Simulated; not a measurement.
**WSe2: a line through an energy map**

How does the energy of WSe2 (P-3m1, No. 164; 12 atoms in the cell) vary with amplitude of mode 29 (247 cm⁻¹), at amplitude of mode 4 (7 cm⁻¹) = −0.2 Å?

Method: DFT PBEsol, scalar-relativistic, plane waves, PAW.

1 further run of the same task is left out (it didn't finish).

**1. The system as given**

Symmetry: P-3m1, No. 164, trigonal system. The conventional cell has a = 3.271 Å, b = 3.271 Å, c = 35.779 Å, α = 90.00°, β = 90.00°, γ = 120.00°. W (site symmetry 3m) has 6 Se at 2.52 Å as nearest neighbours. Around Se (site symmetry 3m) lie 3 W at 2.52 Å.

Coordinates:

```
W Se
1.0
     3.27082    0.00000    0.00000
    -1.63541    2.83261    0.00000
     0.00000    0.00000   35.77870
W Se
4 8
Direct
  0.66667 0.33333 0.90759
  0.66667 0.33333 0.27712
  0.33333 0.66667 0.72288
  0.33333 0.66667 0.09241
  0.33333 0.66667 0.95438
  0.33333 0.66667 0.32386
  0.66667 0.33333 0.76969
  0.66667 0.33333 0.13921
  0.33333 0.66667 0.86079
  0.33333 0.66667 0.23031
  0.66667 0.33333 0.67614
  0.66667 0.33333 0.04562
```

It goes back to an entry of the Materials Project, which need not be the stable form.

It is the result of an earlier relaxation at this level (volume 27.62 Å³/atom; gap on the mesh: 1.26 eV).

**2. The scan**

The energy is mapped over two normal modes frozen in (zone-centre modes of the cell shown).

- amplitude of mode 4 (7 cm⁻¹), largest displacement: 7 values from −0.6 to 0.6 Å
- amplitude of mode 29 (247 cm⁻¹), largest displacement: 7 values from −0.159 to 0.159 Å

Nothing else is relaxed (the cell and all other modes fixed). Energies count from the relaxed high-symmetry cell. Points are written as (first, second).

The modes come from a phonon run on the reference cell, made beforehand.

The patterns, per unit of each coordinate (Å):

```tsv
atom	x1	y1	z1	x2	y2	z2
W1	-0.418	0.000	0.000	0.000	0.000	0.000
W2	0.998	0.000	0.000	0.000	0.000	0.000
W3	-0.998	0.000	0.000	0.000	0.000	0.002
W4	0.418	0.000	0.000	0.000	0.000	-0.002
Se5	-0.411	0.000	0.000	0.000	0.000	1.000
Se6	1.000	0.000	0.000	0.000	0.000	0.000
Se7	-0.995	0.000	0.000	0.000	0.000	0.002
Se8	0.424	0.000	0.000	0.000	0.000	-0.001
Se9	-0.424	0.000	0.000	0.000	0.000	-1.000
Se10	0.995	0.000	0.000	0.000	0.000	0.000
Se11	-1.000	0.000	0.000	0.000	0.000	0.001
Se12	0.411	0.000	0.000	0.000	0.000	-0.001
```

**3. Grid point (−0.2 Å, −0.159 Å)**

The input, input.yaml:

```yaml
crystal:
  lattice:
    - [3.2708209659, 0.0, 0.0]
    - [-1.635410483, 2.8326140477, 0.0]
    - [0.0, 0.0, 35.7786998159]
  atoms:
    - { symbol: W, position: [0.6922030245, 0.3333333333, 0.9075873026] }
    - { symbol: W, position: [0.6056650808, 0.3333333333, 0.2771180188] }
    - { symbol: W, position: [0.3943349192, 0.6666666667, 0.7228720143] }
    - { symbol: W, position: [0.3077969755, 0.6666666667, 0.0924237424] }
    - { symbol: Se, position: [0.3584667368, 0.6666666667, 0.9499362674] }
    - { symbol: Se, position: [0.2721866053, 0.6666666667, 0.3238557126] }
    - { symbol: Se, position: [0.7274869083, 0.3333333333, 0.769678314] }
    - { symbol: Se, position: [0.6407429028, 0.3333333333, 0.1392143934] }
    - { symbol: Se, position: [0.3592570972, 0.6666666667, 0.8652336934] }
    - { symbol: Se, position: [0.2725130917, 0.6666666667, 0.2303140085] }
    - { symbol: Se, position: [0.7278133947, 0.3333333333, 0.6761400477] }
    - { symbol: Se, position: [0.6415332632, 0.3333333333, 0.045625053] }
basis:
  ecutwfc: 420
kpoints:
  mp_grid: { grid: [9, 9, 1] }
hamiltonian:
  xc: pbesol
  pseudopotentials: { kind: paw, paw: { folder: soft_1 } }
scf:
  occupations: { method: gaussian, width: 0.05 }
output:
  forces: true
  stress: true
  eigenvalues: true
```

On the command line:

```
dft run input.yaml --threads 4 --pin off --max-ram 8192MiB --backend cpu --events-out ev --progress --plain --runs-dir out
```

What it wrote, shortened:

```text
Warning: <dir> the record states the generating functional pbe (its physics header spells it `PBE`), which answers neither for hamiltonian.xc's functional nor for the pbesol family's — results may be inconsistent (PPs are generated against a specific XC)
[...]
Warning: RAYON_NUM_THREADS=4 ignored (pool sized by the plan → 4); use --threads N
[...]
Pseudopotentials: kind: paw
Pseudopotential: W, paw, valence charge 14, recommended cutoff 420 eV (normal), <dir>
Pseudopotential: Se, paw, valence charge 16, recommended cutoff 420 eV (normal), <dir>
Functional definition: PBEsol
[...]
Crystal: 12 atoms, lattice volume = 331.489 Å³
Basis set: ecut = 420 eV, 6587 PW (Γ), exchange–correlation on 48×48×480 points (8 copies of the dense FFT grid, shifted against one another)
Bands: 111, of which v1, the nominal top of the filled ones, is band 92 counted from 1 (91 counted from 0)
Symmetry: 1 space group operations
Space group: P1 (ITA 1), of the structure as read, at distance tolerance 6.9e-5 Å
k-points: 41 of 81 (time reversal used)
[...]
SCF iter   1: F=—  HF=-84431.977173 eV  |F-HF|=—  |Δ(HF+E_count)|=         —  Δρ=2.95e-2  dr2=4.57e0  ethr=2.45e-3  ⟨swp⟩=1.5  Hψ=22400  notcnv=0
[...]
SCF iter  11: F=-84430.639788 eV  HF=-84430.639788 eV  |F-HF|=4.26e-8  |Δ(HF+E_count)|=   3.16e-7  Δρ=3.38e-6  dr2=9.19e-8  ethr=5.43e-11  ⟨swp⟩=10.1  Hψ=21369  notcnv=0
[...]
SCF converged after 11 iterations
Free energy (F): -84430.639788 eV
[...]
E sigma→0 (E₀):  -84430.639788 eV
Fermi energy:    8.138306 eV
[...]
--- Forces (eV/Å), atoms counted from 1 ---
  atom   1  W     -0.00228331     0.00054374    -0.00354651
  atom   2  W      0.00721865     0.00028495    -0.00037710
  atom   3  W     -0.00570520    -0.00021148     0.01303571
  atom   4  W      0.00083414    -0.00070133    -0.01245131
  atom   5  Se     0.00826774     0.00097425     3.48309992
  atom   6  Se     0.00313828     0.00000629     0.00002766
  atom   7  Se    -0.00011069    -0.00044365     0.00612958
  atom   8  Se     0.00167859    -0.00072377     0.00099218
[...]
--- Stress (GPa, compression-positive) ---
        2.162268       0.002039       0.133162
        0.002039       2.164971       0.000615
        0.133162       0.000615       5.018385
  P = ⅓ Tr σ = 3.1152 GPa (31.152 kbar)
--- Band table (eV; the first three rows and the last of 41) ---
[...]
```

Run time: 1.7 min. Hardware: 4 threads of Arm Neoverse N1, shared host; peak memory 1.6 GiB.

Energy on the map's scale: 0.520 eV.

**4. Grid point (−0.2 Å, −0.106 Å)**

The input, input.yaml:

```yaml
crystal:
  lattice:
    - [3.2708209659, 0.0, 0.0]
    - [-1.635410483, 2.8326140477, 0.0]
    - [0.0, 0.0, 35.7786998159]
  atoms:
    - { symbol: W, position: [0.6922030245, 0.3333333333, 0.9075869059] }
    - { symbol: W, position: [0.6056650808, 0.3333333333, 0.277117987] }
    - { symbol: W, position: [0.3943349192, 0.6666666667, 0.7228753684] }
    - { symbol: W, position: [0.3077969755, 0.6666666667, 0.0924204574] }
    - { symbol: Se, position: [0.3584667368, 0.6666666667, 0.9514175957] }
    - { symbol: Se, position: [0.2721866053, 0.6666666667, 0.323855489] }
    - { symbol: Se, position: [0.7274869083, 0.3333333333, 0.7696806393] }
    - { symbol: Se, position: [0.6407429028, 0.3333333333, 0.1392123007] }
    - { symbol: Se, position: [0.3592570972, 0.6666666667, 0.8637530905] }
    - { symbol: Se, position: [0.2725130917, 0.6666666667, 0.2303142424] }
    - { symbol: Se, position: [0.7278133947, 0.3333333333, 0.6761416845] }
    - { symbol: Se, position: [0.6415332632, 0.3333333333, 0.0456232845] }
basis:
  ecutwfc: 420
kpoints:
  mp_grid: { grid: [9, 9, 1] }
hamiltonian:
  xc: pbesol
  pseudopotentials: { kind: paw, paw: { folder: soft_1 } }
scf:
  occupations: { method: gaussian, width: 0.05 }
output:
  forces: true
  stress: true
  eigenvalues: true
  write_density: true
  write_potential: true
  elf: true
  volumetric_format: npy
```

On the command line:

```
dft run input.yaml --threads 4 --pin off --max-ram 8192MiB --backend cpu --events-out ev --progress --plain --runs-dir out
```

What it wrote, shortened:

```text
[...]
WARN: The output density's exchange-correlation potential varies sharply where the density is thin. Do not read a vacuum level from v_tot or v_xc, or from such a field of the output density. On a cell that repeats whose density bears no net charge and no dipole along the vacuum's axis use [...]
SCF converged after 13 iterations
Free energy (F): -84430.937450 eV
[...]
E sigma→0 (E₀):  -84430.937450 eV
Fermi energy:    8.254204 eV
[...]
--- Forces (eV/Å), atoms counted from 1 ---
  atom   1  W     -0.00246007     0.00063734    -0.00223218
  atom   2  W      0.00721440     0.00028476    -0.00030145
  atom   3  W     -0.00616180    -0.00023345     0.00915475
  atom   4  W      0.00148173    -0.00074602    -0.00863521
  atom   5  Se     0.00506392     0.00111321     2.16415563
  atom   6  Se     0.00313871     0.00000625     0.00015710
  atom   7  Se    -0.00097628    -0.00052111     0.00409103
  atom   8  Se     0.00159160    -0.00072456     0.00037604
[...]
--- Stress (GPa, compression-positive) ---
        1.329028       0.001886       0.136883
        0.001886       1.331951       0.000411
        0.136883       0.000411       3.226695
  P = ⅓ Tr σ = 1.9626 GPa (19.626 kbar)
--- Band table (eV; the first three rows and the last of 41) ---
[...]
```

Wall time 2.6 min (4 threads of Arm Neoverse N1, shared host); peak memory 1.6 GiB.

Density in a lattice plane of the grid's cell (edges 3.27 and 35.78 Å, at 0.333 of the third edge), which holds W and Se.

Ten even steps from ' ' (0.00 e/Å³) to '@' (38.19 e/Å³):
```
            
        ....
            
            
            
            
            
            
            
            
            
            
            
            
            
            
        ::  
            
      ..@@  
            
```
Columns run along the first of these edges and rows up along the second, over one cell in 6 and 20 even steps from the bottom left corner. Atoms in the plane (fractional): W at (0.69, 0.91), W at (0.61, 0.28), Se at (0.73, 0.77), Se at (0.64, 0.14), Se at (0.73, 0.68), Se at (0.64, 0.05).

ELF in the same plane.

Values, 12 rows by 6 columns:
```
0.22 0.38 0.23 0.59 0.51 0.67
0.26 0.58 0.42 0.09 0.02 0.04
0.67 0.21 0.32 0.71 0.62 0.66
0.76 0.23 0.41 0.78 0.49 0.59
0.00 0.00 0.00 0.00 0.01 0.01
0.00 0.00 0.00 0.00 0.00 0.00
0.00 0.00 0.00 0.00 0.00 0.00
0.71 0.72 0.54 0.18 0.13 0.43
0.59 0.60 0.39 0.27 0.31 0.29
0.29 0.05 0.54 0.86 0.88 0.82
0.21 0.27 0.22 0.32 0.32 0.30
0.03 0.03 0.04 0.16 0.31 0.12
```
Columns run along the first of these edges and rows up along the second, over one cell in 6 and 12 even steps from the bottom left corner. Atoms in the plane (fractional): W at (0.69, 0.91), W at (0.61, 0.28), Se at (0.73, 0.77), Se at (0.64, 0.14), Se at (0.73, 0.68), Se at (0.64, 0.05).

Both are smooth fields of the valence electrons: close to the nuclei they are not physical.

The highest ELF values outside the cores: 0.90 beside Se, off the lines to its neighbours, 0.9 Å from Se; 0.79 on the Se–W line, 0.9 Å from Se; 0.49 between the atoms, 1.9 Å from W.

That is 0.222 eV from the zero.

**5. Point (−0.2 Å, −0.053 Å)**

The input, input.yaml:

```yaml
crystal:
  lattice:
    - [3.2708209659, 0.0, 0.0]
    - [-1.635410483, 2.8326140477, 0.0]
    - [0.0, 0.0, 35.7786998159]
  atoms:
    - { symbol: W, position: [0.6922030245, 0.3333333333, 0.9075865093] }
    - { symbol: W, position: [0.6056650808, 0.3333333333, 0.2771179552] }
    - { symbol: W, position: [0.3943349192, 0.6666666667, 0.7228787225] }
    - { symbol: W, position: [0.3077969755, 0.6666666667, 0.0924171723] }
    - { symbol: Se, position: [0.3584667368, 0.6666666667, 0.952898924] }
    - { symbol: Se, position: [0.2721866053, 0.6666666667, 0.3238552655] }
    - { symbol: Se, position: [0.7274869083, 0.3333333333, 0.7696829646] }
    - { symbol: Se, position: [0.6407429028, 0.3333333333, 0.1392102079] }
    - { symbol: Se, position: [0.3592570972, 0.6666666667, 0.8622724877] }
    - { symbol: Se, position: [0.2725130917, 0.6666666667, 0.2303144762] }
    - { symbol: Se, position: [0.7278133947, 0.3333333333, 0.6761433213] }
    - { symbol: Se, position: [0.6415332632, 0.3333333333, 0.0456215161] }
basis:
  ecutwfc: 420
kpoints:
  mp_grid: { grid: [9, 9, 1] }
hamiltonian:
  xc: pbesol
  pseudopotentials: { kind: paw, paw: { folder: soft_1 } }
scf:
  occupations: { method: gaussian, width: 0.05 }
output:
  forces: true
  stress: true
  eigenvalues: true
```

On the command line:

```
dft run input.yaml --threads 4 --pin off --max-ram 8192MiB --backend cpu --events-out ev --progress --plain --runs-dir out
```

What it wrote, shortened:

```text
[...]
SCF converged after 13 iterations
Free energy (F): -84431.104179 eV
[...]
E sigma→0 (E₀):  -84431.104179 eV
Fermi energy:    8.356892 eV
[...]
--- Forces (eV/Å), atoms counted from 1 ---
  atom   1  W     -0.00268530     0.00073900    -0.00111950
  atom   2  W      0.00721002     0.00028462    -0.00024407
  atom   3  W     -0.00666220    -0.00025775     0.00489757
  atom   4  W      0.00219209    -0.00079552    -0.00443195
  atom   5  Se     0.00193252     0.00127215     1.00776238
  atom   6  Se     0.00313870     0.00000620     0.00027763
  atom   7  Se    -0.00196051    -0.00060896     0.00155652
  atom   8  Se     0.00149520    -0.00072522    -0.00018073
[...]
--- Stress (GPa, compression-positive) ---
        0.612225       0.001721       0.141381
        0.001721       0.615387       0.000184
        0.141381       0.000184       1.559746
  P = ⅓ Tr σ = 0.9291 GPa (9.291 kbar)
--- Band table (eV; the first three rows and the last of 41) ---
[...]
```

Wall time 1.8 min (4 threads of Arm Neoverse N1, shared host); peak memory 1.6 GiB.

On the map this point reads 0.055 eV.

**6. The run at (−0.2 Å, 0.000 Å)**

The input, input.yaml:

```yaml
crystal:
  lattice:
    - [3.2708209659, 0.0, 0.0]
    - [-1.635410483, 2.8326140477, 0.0]
    - [0.0, 0.0, 35.7786998159]
  atoms:
    - { symbol: W, position: [0.6922030245, 0.3333333333, 0.9075861127] }
    - { symbol: W, position: [0.6056650808, 0.3333333333, 0.2771179234] }
    - { symbol: W, position: [0.3943349192, 0.6666666667, 0.7228820766] }
    - { symbol: W, position: [0.3077969755, 0.6666666667, 0.0924138873] }
    - { symbol: Se, position: [0.3584667368, 0.6666666667, 0.9543802523] }
    - { symbol: Se, position: [0.2721866053, 0.6666666667, 0.3238550419] }
    - { symbol: Se, position: [0.7274869083, 0.3333333333, 0.7696852899] }
    - { symbol: Se, position: [0.6407429028, 0.3333333333, 0.1392081152] }
    - { symbol: Se, position: [0.3592570972, 0.6666666667, 0.8607918848] }
    - { symbol: Se, position: [0.2725130917, 0.6666666667, 0.2303147101] }
    - { symbol: Se, position: [0.7278133947, 0.3333333333, 0.6761449581] }
    - { symbol: Se, position: [0.6415332632, 0.3333333333, 0.0456197477] }
basis:
  ecutwfc: 420
kpoints:
  mp_grid: { grid: [9, 9, 1] }
hamiltonian:
  xc: pbesol
  pseudopotentials: { kind: paw, paw: { folder: soft_1 } }
scf:
  occupations: { method: gaussian, width: 0.05 }
output:
  forces: true
  stress: true
  eigenvalues: true
```

On the command line:

```
dft run input.yaml --threads 4 --pin off --max-ram 8192MiB --backend cpu --events-out ev --progress --plain --runs-dir out
```

What it wrote, shortened:

```text
[...]
SCF converged after 11 iterations
Free energy (F): -84431.156291 eV
[...]
E sigma→0 (E₀):  -84431.156291 eV
Fermi energy:    8.316724 eV
[...]
--- Forces (eV/Å), atoms counted from 1 ---
  atom   1  W     -0.00296424     0.00085018    -0.00019443
  atom   2  W      0.00720556     0.00028454    -0.00019388
  atom   3  W     -0.00720556    -0.00028454     0.00019388
  atom   4  W      0.00296424    -0.00085018     0.00019443
  atom   5  Se    -0.00113072     0.00145227    -0.00260799
  atom   6  Se     0.00313873     0.00000600     0.00041933
  atom   7  Se    -0.00307688    -0.00070815    -0.00161378
  atom   8  Se     0.00139018    -0.00072576    -0.00068068
[...]
--- Stress (GPa, compression-positive) ---
        0.001307       0.001542       0.146724
        0.001542       0.004734      -0.000069
        0.146724      -0.000069       0.016875
  P = ⅓ Tr σ = 0.0076 GPa (0.076 kbar)
--- Band table (eV; the first three rows and the last of 41) ---
[...]
```

Wall time 49 s (4 threads of Arm Neoverse N1, shared host); peak memory 1.7 GiB.

On the map this point reads 0.0032 eV.

**7. The run at (−0.2 Å, 0.053 Å)**

The input, input.yaml:

```yaml
crystal:
  lattice:
    - [3.2708209659, 0.0, 0.0]
    - [-1.635410483, 2.8326140477, 0.0]
    - [0.0, 0.0, 35.7786998159]
  atoms:
    - { symbol: W, position: [0.6922030245, 0.3333333333, 0.9075857161] }
    - { symbol: W, position: [0.6056650808, 0.3333333333, 0.2771178916] }
    - { symbol: W, position: [0.3943349192, 0.6666666667, 0.7228854307] }
    - { symbol: W, position: [0.3077969755, 0.6666666667, 0.0924106023] }
    - { symbol: Se, position: [0.3584667368, 0.6666666667, 0.9558615806] }
    - { symbol: Se, position: [0.2721866053, 0.6666666667, 0.3238548183] }
    - { symbol: Se, position: [0.7274869083, 0.3333333333, 0.7696876152] }
    - { symbol: Se, position: [0.6407429028, 0.3333333333, 0.1392060225] }
    - { symbol: Se, position: [0.3592570972, 0.6666666667, 0.8593112819] }
    - { symbol: Se, position: [0.2725130917, 0.6666666667, 0.230314944] }
    - { symbol: Se, position: [0.7278133947, 0.3333333333, 0.6761465949] }
    - { symbol: Se, position: [0.6415332632, 0.3333333333, 0.0456179793] }
basis:
  ecutwfc: 420
kpoints:
  mp_grid: { grid: [9, 9, 1] }
hamiltonian:
  xc: pbesol
  pseudopotentials: { kind: paw, paw: { folder: soft_1 } }
scf:
  occupations: { method: gaussian, width: 0.05 }
output:
  forces: true
  stress: true
  eigenvalues: true
```

On the command line:

```
dft run input.yaml --threads 4 --pin off --max-ram 8192MiB --backend cpu --events-out ev --progress --plain --runs-dir out
```

What it wrote, shortened:

```text
Warning: <dir> the record states the generating functional pbe (its physics header spells it `PBE`), which answers neither for hamiltonian.xc's functional nor for the pbesol family's — results may be inconsistent (PPs are generated against a specific XC)
[...]
Warning: RAYON_NUM_THREADS=4 ignored (pool sized by the plan → 4); use --threads N
[...]
Pseudopotentials: kind: paw
Pseudopotential: W, paw, valence charge 14, recommended cutoff 420 eV (normal), <dir>
Pseudopotential: Se, paw, valence charge 16, recommended cutoff 420 eV (normal), <dir>
Functional definition: PBEsol
[...]
Crystal: 12 atoms, lattice volume = 331.489 Å³
Basis set: ecut = 420 eV, 6587 PW (Γ), exchange–correlation on 48×48×480 points (8 copies of the dense FFT grid, shifted against one another)
Bands: 111, of which v1, the nominal top of the filled ones, is band 92 counted from 1 (91 counted from 0)
Symmetry: 1 space group operations
Space group: P1 (ITA 1), of the structure as read, at distance tolerance 6.9e-5 Å
k-points: 41 of 81 (time reversal used)
[...]
SCF iter  13: F=-84431.108482 eV  HF=-84431.108482 eV  |F-HF|=0.00e0  |Δ(HF+E_count)|=   3.38e-9  Δρ=7.81e-7  dr2=4.72e-9  ethr=5.43e-11  ⟨swp⟩=3.0  Hψ=14712  notcnv=0
[...]
SCF converged after 13 iterations
Free energy (F): -84431.108482 eV
[...]
E sigma→0 (E₀):  -84431.108482 eV
Fermi energy:    8.276387 eV
[...]
--- Forces (eV/Å), atoms counted from 1 ---
  atom   1  W     -0.00330331     0.00097240     0.00046487
  atom   2  W      0.00720049     0.00028443    -0.00013585
  atom   3  W     -0.00778916    -0.00031392    -0.00504683
  atom   4  W      0.00379565    -0.00091024     0.00540111
  atom   5  Se    -0.00413565     0.00165499    -0.88108235
  atom   6  Se     0.00313915     0.00000611     0.00052785
  atom   7  Se    -0.00433883    -0.00082000    -0.00560932
  atom   8  Se     0.00127743    -0.00072692    -0.00115500
[...]
--- Stress (GPa, compression-positive) ---
       -0.513693       0.001346       0.152966
        0.001346      -0.509976      -0.000348
        0.152966      -0.000348      -1.401498
  P = ⅓ Tr σ = -0.8084 GPa (-8.084 kbar)
--- Band table (eV; the first three rows and the last of 41) ---
[...]
```

It took 1.8 min on 4 threads of Arm Neoverse N1, shared host; peak memory 1.6 GiB.

Energy on the map's scale: 0.051 eV.

(Continued in part 2 of 2.)
